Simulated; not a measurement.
# The germanium atom (triplet): density functionals in def2-QZVPP, part 2 of 2

Gaussian basis; def2-QZVPP, all electrons in the functionals, frozen cores in the correlation of double hybrids and RPA.

**11. r2SCAN0 (unrestricted)**

The input, in.yaml:

```yaml
crystal:
  periodic: [false, false, false]
  atoms:
    - {symbol: Ge, position_ang: [0.000000, 0.000000, 0.000000]}
basis:
  gaussian: {orbitals: "def2-QZVPP.json"}
magnetization: {spin_polarized: true, initial_magnetization: 2}
hamiltonian: {xc: {name: r2SCAN0}}
```

On the command line:

```bash
dft run in.yaml --threads 1 --pin off --events-out ev --progress --plain --max-ram 2611MiB
```

The program printed, shortened:

```text
Functional definition: r2SCAN0
  name "r2SCAN0"
  cite "Bursch, Neugebauer, Ehlert & Grimme, J. Chem. Phys. 156, 134105 (2022) doi:10.1063/5.0086040"
  cite "Furness, Kaplan, Ning, Perdew & Sun, J. Phys. Chem. Lett. 11, 8208 (2020) doi:10.1021/acs.jpclett.0c02405"
  cite "Furness, Kaplan, Ning, Perdew & Sun, J. Phys. Chem. Lett. 11, 9248 (2020) doi:10.1021/acs.jpclett.0c03077"
  parent r2scan
[...]
548 factors; their error is unknown
[...]
mean field -56516.18127857 eV, -2076.9313539438 hartree, gradient 1.1e-5 eV, S^2 2.005853; 0 other end points of the search recorded, 0 dependent functions left out
reference -56516.18128775 eV, -2076.9313542811 hartree; 17, 15 occupied and 72, 74 virtual orbitals, 548 factors
Total energy: -56516.18128775 eV, -2076.9313542811 hartree
```

It took 2.7 s on 1 thread of Intel Xeon, shared host.

From the report: ⟨S²⟩ of the determinant 2.006 (pure triplet: 2.00).

**12. BHLYP (unrestricted)**

Changes to in.yaml since step 11:

```diff
@@ -7,2 +7,2 @@
 magnetization: {spin_polarized: true, initial_magnetization: 2}
-hamiltonian: {xc: {name: r2SCAN0}}
+hamiltonian: {xc: {name: BHLYP}}
```

The command is unchanged.

The program printed:

```text
Functional definition: BHLYP
  name "BHLYP"
  cite "Becke, J. Chem. Phys. 98, 1372 (1993) doi:10.1063/1.464304"
  cite "Becke, Phys. Rev. A 38, 3098 (1988) doi:10.1103/PhysRevA.38.3098"
  cite "Lee, Yang & Parr, Phys. Rev. B 37, 785 (1988) doi:10.1103/PhysRevB.37.785"
  parameter a = 0.5
  exchange = (1 - a)*b88_x + a*exact_x
  correlation = lyp_c
584 factors; their error is unknown
mean field evaluation 1: about -56516.2692 eV, gradient 4.2e0 eV
mean field evaluation 2: about -56516.3306 eV, gradient 2.2e0 eV
mean field evaluation 4: about -56516.3377 eV, gradient 1.3e-1 eV
mean field evaluation 8: about -56516.6353 eV, gradient 4.8e-3 eV
mean field -56516.63526005 eV, -2076.9480374554 hartree, gradient 1.8e-5 eV, S^2 2.003812; 0 other end points of the search recorded, 0 dependent functions left out
reference -56516.63536165 eV, -2076.9480411893 hartree; 17, 15 occupied and 72, 74 virtual orbitals, 584 factors
Total energy: -56516.63536165 eV, -2076.9480411893 hartree
```

Wall time 2 s (1 thread of Intel Xeon, shared host).

From the report: ⟨S²⟩ of the determinant 2.004 (pure triplet: 2.00).

**13. CAM-B3LYP (unrestricted)**

Changes to in.yaml since step 12:

```diff
@@ -7,2 +7,2 @@
 magnetization: {spin_polarized: true, initial_magnetization: 2}
-hamiltonian: {xc: {name: BHLYP}}
+hamiltonian: {xc: {name: CAM-B3LYP}}
```

The command is unchanged.

The program printed, shortened:

```text
Functional definition: CAM-B3LYP
  name "CAM-B3LYP"
  cite "Yanai, Tew & Handy, Chem. Phys. Lett. 393, 51 (2004) doi:10.1016/j.cplett.2004.06.011"
  cite "Iikura, Tsuneda, Yanai & Hirao, J. Chem. Phys. 115, 3540 (2001) doi:10.1063/1.1383587"
  cite "Becke, Phys. Rev. A 38, 3098 (1988) doi:10.1103/PhysRevA.38.3098"
  cite "Lee, Yang & Parr, Phys. Rev. B 37, 785 (1988) doi:10.1103/PhysRevB.37.785"
  cite "Vosko, Wilk & Nusair, Can. J. Phys. 58, 1200 (1980) doi:10.1139/p80-159"
[...]
  # Exact exchange under (alpha + beta erf(omega r))/r, Becke's under what is left of 1/r.
[...]
543 factors; their error is unknown
82 factors; integrals over basis functions are off by at most 1.7e-4 eV
[...]
mean field -56520.36898619 eV, -2077.0852493604 hartree, gradient 1.2e-5 eV, S^2 2.002938; 0 other end points of the search recorded, 0 dependent functions left out
reference -56520.36905852 eV, -2077.0852520184 hartree; 17, 15 occupied and 72, 74 virtual orbitals, 543 factors
Total energy: -56520.36905852 eV, -2077.0852520184 hartree
```

Run time: 1.8 s. Hardware: 1 thread of Intel Xeon, shared host.

From the report: ⟨S²⟩ of the determinant 2.003 (pure triplet: 2.00).

**14. wB97X-V (unrestricted)**

Changes to in.yaml since step 13:

```diff
@@ -7,2 +7,2 @@
 magnetization: {spin_polarized: true, initial_magnetization: 2}
-hamiltonian: {xc: {name: CAM-B3LYP}}
+hamiltonian: {xc: {name: wB97X-V}}
```

Launched as before.

The program printed, shortened:

```text
Functional definition: wB97X-V
  name "wB97X-V"
  cite "Mardirossian & Head-Gordon, Phys. Chem. Chem. Phys. 16, 9904 (2014) doi:10.1039/C3CP54374A"
  cite "Becke, J. Chem. Phys. 107, 8554 (1997) doi:10.1063/1.475007"
  cite "Vydrov & Van Voorhis, J. Chem. Phys. 133, 244103 (2010) doi:10.1063/1.3521275"
[...]
      + integral(e_c_pw_opposite_spin*poly(b97_u_opposite, cos0, cos1)) + vv10(b, c)
543 factors; their error is unknown
82 factors; integrals over basis functions are off by at most 7.0e-5 eV
[...]
mean field -56511.64206020 eV, -2076.7645407457 hartree, gradient 4.5e-6 eV, S^2 2.003121; 0 other end points of the search recorded, 0 dependent functions left out
reference -56511.64206176 eV, -2076.7645408030 hartree; 17, 15 occupied and 72, 74 virtual orbitals, 543 factors
Total energy: -56511.64206176 eV, -2076.7645408030 hartree
```

Wall time 3.1 s (1 thread of Intel Xeon, shared host).

From the report: ⟨S²⟩ of the determinant 2.003 (pure triplet: 2.00).

**15. wB97M-V (unrestricted)**

Changes to in.yaml since step 14:

```diff
@@ -7,2 +7,3 @@
 magnetization: {spin_polarized: true, initial_magnetization: 2}
-hamiltonian: {xc: {name: wB97X-V}}
+hamiltonian: {xc: {name: wB97M-V}}
+output: {orbitals: {seedname: orbitals}}
```

Launched as before.

The program printed, shortened:

```text
Functional definition: wB97M-V
  name "wB97M-V"
  cite "Mardirossian & Head-Gordon, J. Chem. Phys. 144, 214110 (2016) doi:10.1063/1.4952647"
  cite "Becke, J. Chem. Phys. 107, 8554 (1997) doi:10.1063/1.475007"
  cite "Vydrov & Van Voorhis, J. Chem. Phys. 133, 244103 (2010) doi:10.1063/1.3521275"
  # Of w^i u^j: cxij and so on, Table III.
[...]
  gx(w, u) = 1 - cx + cx01*u + cx10*w
  gss(w, u) = css00 + css04*u^4 + css10*w + css20*w^2 + css43*w^4*u^3
  gos(w, u) = cos00 + cos10*w + (cos20 + cos21*u)*w^2 + (cos60 + cos61*u)*w^6
[...]
      + integral(e_c_pw_mod_opposite_spin*gos(b97_w_opposite, b97_u_opposite)) + vv10(b, c)
536 factors; their error is unknown
82 factors; integrals over basis functions are off by at most 7.0e-5 eV
[...]
mean field -56513.98140667 eV, -2076.8505101427 hartree, gradient 4.5e-5 eV, S^2 2.002659; 0 other end points of the search recorded, 0 dependent functions left out
reference -56513.98143228 eV, -2076.8505110840 hartree; 17, 15 occupied and 72, 74 virtual orbitals, 536 factors
Total energy: -56513.98143228 eV, -2076.8505110840 hartree
```

Wall time 3.9 s (1 thread of Intel Xeon, shared host).

From the report: ⟨S²⟩ of the determinant 2.003 (pure triplet: 2.00).

**16. HSE06 (unrestricted)**

Changes to in.yaml since step 15:

```diff
@@ -7,3 +7,2 @@
 magnetization: {spin_polarized: true, initial_magnetization: 2}
-hamiltonian: {xc: {name: wB97M-V}}
-output: {orbitals: {seedname: orbitals}}
+hamiltonian: {xc: {name: HSE06}}
```

Same command.

The program printed, shortened:

```text
Functional definition: HSE06
  name "HSE06"
  cite "Heyd, Scuseria & Ernzerhof, J. Chem. Phys. 118, 8207 (2003) doi:10.1063/1.1564060"
  cite "Krukau, Vydrov, Izmaylov & Scuseria, J. Chem. Phys. 125, 224106 (2006) doi:10.1063/1.2404663"
  cite "Heyd & Scuseria, J. Chem. Phys. 120, 7274 (2004) doi:10.1063/1.1668634"
  cite "Ernzerhof & Perdew, J. Chem. Phys. 109, 3313 (1998) doi:10.1063/1.476928"
  cite "Perdew, Burke & Ernzerhof, Phys. Rev. Lett. 77, 3865 (1996) doi:10.1103/PhysRevLett.77.3865"
  parent pbe
[...]
  # The whole range is PBE's own exchange, as in plane waves. The composition of these papers is wPBEh.
[...]
548 factors; their error is unknown
27 factors; integrals over basis functions are off by at most 3.0e-6 eV
[...]
mean field -56509.93065212 eV, -2076.7016476586 hartree, gradient 5.1e-5 eV, S^2 2.003431; 1 other end points of the search recorded, 0 dependent functions left out
reference -56509.93068090 eV, -2076.7016487161 hartree; 17, 15 occupied and 72, 74 virtual orbitals, 548 factors
Total energy: -56509.93068090 eV, -2076.7016487161 hartree
```

Run time: 3.4 s. Hardware: 1 thread of Intel Xeon, shared host.

From the report: ⟨S²⟩ of the determinant 2.003 (pure triplet: 2.00).

**17. B2PLYP (unrestricted)**

Changes to in.yaml since step 16:

```diff
@@ -7,2 +7,3 @@
 magnetization: {spin_polarized: true, initial_magnetization: 2}
-hamiltonian: {xc: {name: HSE06}}
+hamiltonian: {xc: {name: B2PLYP}}
+correlation: {electrons: outside_noble_gas}
```

The command is unchanged.

The program printed, shortened:

```text
Functional definition: B2PLYP
  name "B2PLYP"
  cite "Grimme, J. Chem. Phys. 124, 034108 (2006) doi:10.1063/1.2148954"
  cite "Becke, Phys. Rev. A 38, 3098 (1988) doi:10.1103/PhysRevA.38.3098"
  cite "Lee, Yang & Parr, Phys. Rev. B 37, 785 (1988) doi:10.1103/PhysRevB.37.785"
[...]
613 factors; integrals over basis functions are off by at most 1.1e-4 eV
[...]
mean field -56505.37797986 eV, -2076.5343400392 hartree, gradient 2.7e-6 eV, S^2 2.004723; 0 other end points of the search recorded, 0 dependent functions left out
14 core orbitals not correlated: weight in the atoms' cores, before any rotation towards them, 1.000 or more for the frozen orbitals, at most 0.000 for the correlated occupied ones
reference -56505.37807534 eV, -2076.5343435478 hartree; 3, 1 occupied and 72, 74 virtual orbitals, 613 factors
second order -1.82691766 eV of doubles, -0.00000000 eV of singles
Total energy: -56505.87134311 eV, -2076.5524708039 hartree
```

It took 2.7 s on 1 thread of Intel Xeon, shared host.

From the report: ⟨S²⟩ of the determinant 2.005 (pure triplet: 2.00).

**18. PBE-QIDH (unrestricted)**

Changes to in.yaml since step 17:

```diff
@@ -7,3 +7,3 @@
 magnetization: {spin_polarized: true, initial_magnetization: 2}
-hamiltonian: {xc: {name: B2PLYP}}
+hamiltonian: {xc: {name: PBE-QIDH}}
 correlation: {electrons: outside_noble_gas}
```

Launched as before.

The program printed, shortened:

```text
Functional definition: PBE-QIDH
  name "PBE-QIDH"
  cite "Brémond, Sancho-García, Pérez-Jiménez & Adamo, J. Chem. Phys. 141, 031101 (2014) doi:10.1063/1.4890314"
  cite "Perdew, Burke & Ernzerhof, Phys. Rev. Lett. 77, 3865 (1996) doi:10.1103/PhysRevLett.77.3865"
[...]
613 factors; integrals over basis functions are off by at most 1.1e-4 eV
[...]
mean field -56498.88254524 eV, -2076.2956372196 hartree, gradient 7.2e-6 eV, S^2 2.007002; 0 other end points of the search recorded, 0 dependent functions left out
14 core orbitals not correlated: weight in the atoms' cores, before any rotation towards them, 1.000 or more for the frozen orbitals, at most 0.000 for the correlated occupied ones
reference -56498.88255404 eV, -2076.2956375429 hartree; 3, 1 occupied and 72, 74 virtual orbitals, 613 factors
second order -1.67848170 eV of doubles, -0.00000000 eV of singles
Total energy: -56499.44204794 eV, -2076.3161985645 hartree
```

Run time: 2.7 s. Hardware: 1 thread of Intel Xeon, shared host.

From the report: ⟨S²⟩ of the determinant 2.007 (pure triplet: 2.00).

**19. Side by side**

```csv
functional,energy (eV),⟨S²⟩,time
SPW92,-56430.9110,2.001,1.8 s
PBE,-56508.5295,2.002,2 s
BLYP,-56518.9057,2.002,2.4 s
revPBE,-56512.8586,2.003,1.9 s
r2SCAN,-56516.6541,2.005,5.5 s
B97M-V,-56506.1834,2.003,5.5 s
PBE0,-56509.9028,2.003,1.8 s
B3LYP,-56518.3823,2.002,2.7 s
r2SCANh,-56516.4584,2.005,4.4 s
r2SCAN0,-56516.1813,2.006,2.7 s
BHLYP,-56516.6354,2.004,2 s
CAM-B3LYP,-56520.3691,2.003,1.8 s
wB97X-V,-56511.6421,2.003,3.1 s
wB97M-V,-56513.9814,2.003,3.9 s
HSE06,-56509.9307,2.003,3.4 s
B2PLYP,-56505.8713,2.005,2.7 s
PBE-QIDH,-56499.4420,2.007,2.7 s
```

Orbital levels of the runs that wrote orbitals: PBE HOMO -4.40, LUMO -4.26 eV; PBE0 HOMO -5.42, LUMO -3.33 eV; wB97M-V HOMO -7.26, LUMO -1.22 eV.

**20. Outcome**

The summary covers parts 1 to 2.

| quantity | value |
| --- | --- |
| spread of total energies | 89.5 eV |
| quickest, slowest | SPW92 1.8 s, r2SCAN 5.5 s |

Total energies of different functionals can't be ranked; only differences within one functional count. These atomic energies are the zero for atomisation energies at the same level.
